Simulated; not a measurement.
# MnBe3 (Pm-3m): check of PAW against all-electron LAPW from a Python script

How well does PAW follow the all-electron answer for MnBe3 (Pm-3m)? Aim: a check of PAW against all-electron LAPW, for MnBe3 (Pm-3m), run from a script.

Computed with an electronic-structure code through its Python package. The levels of theory stand in the script.

## 1. Starting point

It takes space group Pm-3m (No. 221, cubic). Conventional cell: a = 3.252 Å, b = 3.252 Å, c = 3.252 Å, α = 90.00°, β = 90.00°, γ = 90.00°. Be (site symmetry 4/mmm) is surrounded by 8 Be at 2.30 Å and 4 Mn at 2.30 Å. Around Mn (site symmetry m-3m) lie 12 Be at 2.30 Å.

The script holds or builds the structure itself.

## 2. The code

File run_paw_lapw.py:

```python
"""PAW against all-electron LAPW for MnBe3."""

import dft as az
import numpy as np


def count_gap(report):
    # lowest empty less highest filled band, counting bands; zero where they overlap
    return max(report.get("gap_by_band_count_ev") or 0.0, 0.0)

mnbe3 = (
    az.Lattice.cubic(3.25174453)
    .space_group(221)
    .atom("Be", [0.0, 0.5, 0.5])
    .atom("Mn", [0.0, 0.0, 0.0])
    .moments(Mn=4)
)

job = mnbe3.calculation()
job = job.functional(az.Functional.LDA)
job = job.kpoints(length=20)
job = job.occupations("fermi_dirac")
job = job.spin("collinear")
job = job.stress().forces()
job = job.band_table()
variants = {
    "PAW": job.pseudopotentials("paw"),
    "LAPW": job.pseudopotentials("all_electron", lapw=True),
}
# totals differ by the cores that each treatment holds, so compare what does not depend on them
rows = []
for label, variant in variants.items():
    data = variant.run().report
    levels = np.array(data["eigenvalues_ev"][0]) - data["fermi_energy_ev"]
    print(label, "levels at the first k-point near E_F:", np.round(levels[np.abs(levels) < 5], 3))
    rows.append((label, data["n_electrons"], np.trace(data["stress_gpa"]) / 3, count_gap(data), data["magnetization_mub"]))
print("     treatment  electrons in bands           P GPa  gap by band count eV      moment muB")
for row in rows:
    print(f"{str(row[0]):>14s}  {row[1]:18.1f}  {row[2]:14.3f}  {row[3]:20.3f}  {row[4]:14.3f}")
```

## 3. The calls as engine input

The package turns the script's settings into the engine's input (first run):

```yaml
crystal:
  lattice:
    bravais: cubic
    a: 3.25174453
  space_group: 221
  atoms:
    - { symbol: Be, position: [0.0, 0.5, 0.5] }
    - { symbol: Mn, position: [0.0, 0.0, 0.0] }
kpoints:
  mp_grid:
    grid: [6, 6, 6]
hamiltonian:
  xc: lda
  pseudopotentials:
    kind: paw
magnetization:
  spin_polarized: true
  per_species:
    Mn: 4.0
scf:
  occupations:
    method: fermi_dirac
output:
  forces: true
  stress: true
  eigenvalues: true
```

## 4. Launch

Started as:

```sh
python run_paw_lapw.py
```

What it wrote:

```text
DeckWarning: basis.ecutwfc = 420 eV, auto-derived from the records' recommended cutoffs: set by Be (normal level)
PAW levels at the first k-point near E_F: [-2.689 -2.689 -0.622 -0.622 -0.622 -0.487 -0.487 -0.487]
LAPW levels at the first k-point near E_F: [-2.69  -2.69  -0.619 -0.619 -0.619 -0.488 -0.488 -0.488]
     treatment  electrons in bands           P GPa  gap by band count eV      moment muB
           PAW                21.0          -9.984                 0.000           0.804
          LAPW                27.0         -10.044                 0.000           0.802
```

(Warnings from the package without file and line.)

Wall time 20 s (1 thread of Arm Neoverse V1, shared host); peak memory 0.51 GiB.

## 5. Inputs of later runs

The engine's inputs for the other runs:

Run 2, against run 1:

```diff
@@ -15 +15,2 @@
-    kind: paw
+    kind: all_electron
+    lapw: {}
```

## 6. What each run gave

The 2 runs, in the order started:

| run | potentials | energy (eV/atom) | pressure (GPa) | moment (μB/cell) | SCF cycles | CPU time (s) |
| --- | --- | --- | --- | --- | --- | --- |
| 1 | paw | -1026.6622 | -9.98 | 0.80 | 11 | 2.5 |
| 2 | all_electron | -8165.8980 | -10.04 | 0.80 | 10 | 17 |

Energies are free energies F = E - TS of the smeared occupations. Totals under unlike functionals or potentials can't be compared directly.

## 7. What came out

| quantity | value |
| --- | --- |
| runs compared | 2 |
| difference in pressure | 0.06 GPa |

**Reading.** PAW gives -9.984 GPa and LAPW -10.044 GPa, 0.06 GPa apart. They took 2.5 and 16.5 s of processor time. The computed bands are complete only to about 5.0 eV above the Fermi level. The mesh is modest for a metal, so energies can be off by several to tens of meV an atom and pressures by half a GPa or more; differences at equal mesh fare better. At these settings the cell as given stands under about -10 GPa, so it isn't at this functional's equilibrium volume. The structure comes from a database of computed cells and needn't be a stable or known phase. Pressure is positive in compression; the treatments may keep other shells as core, so totals and counts of electrons can differ.
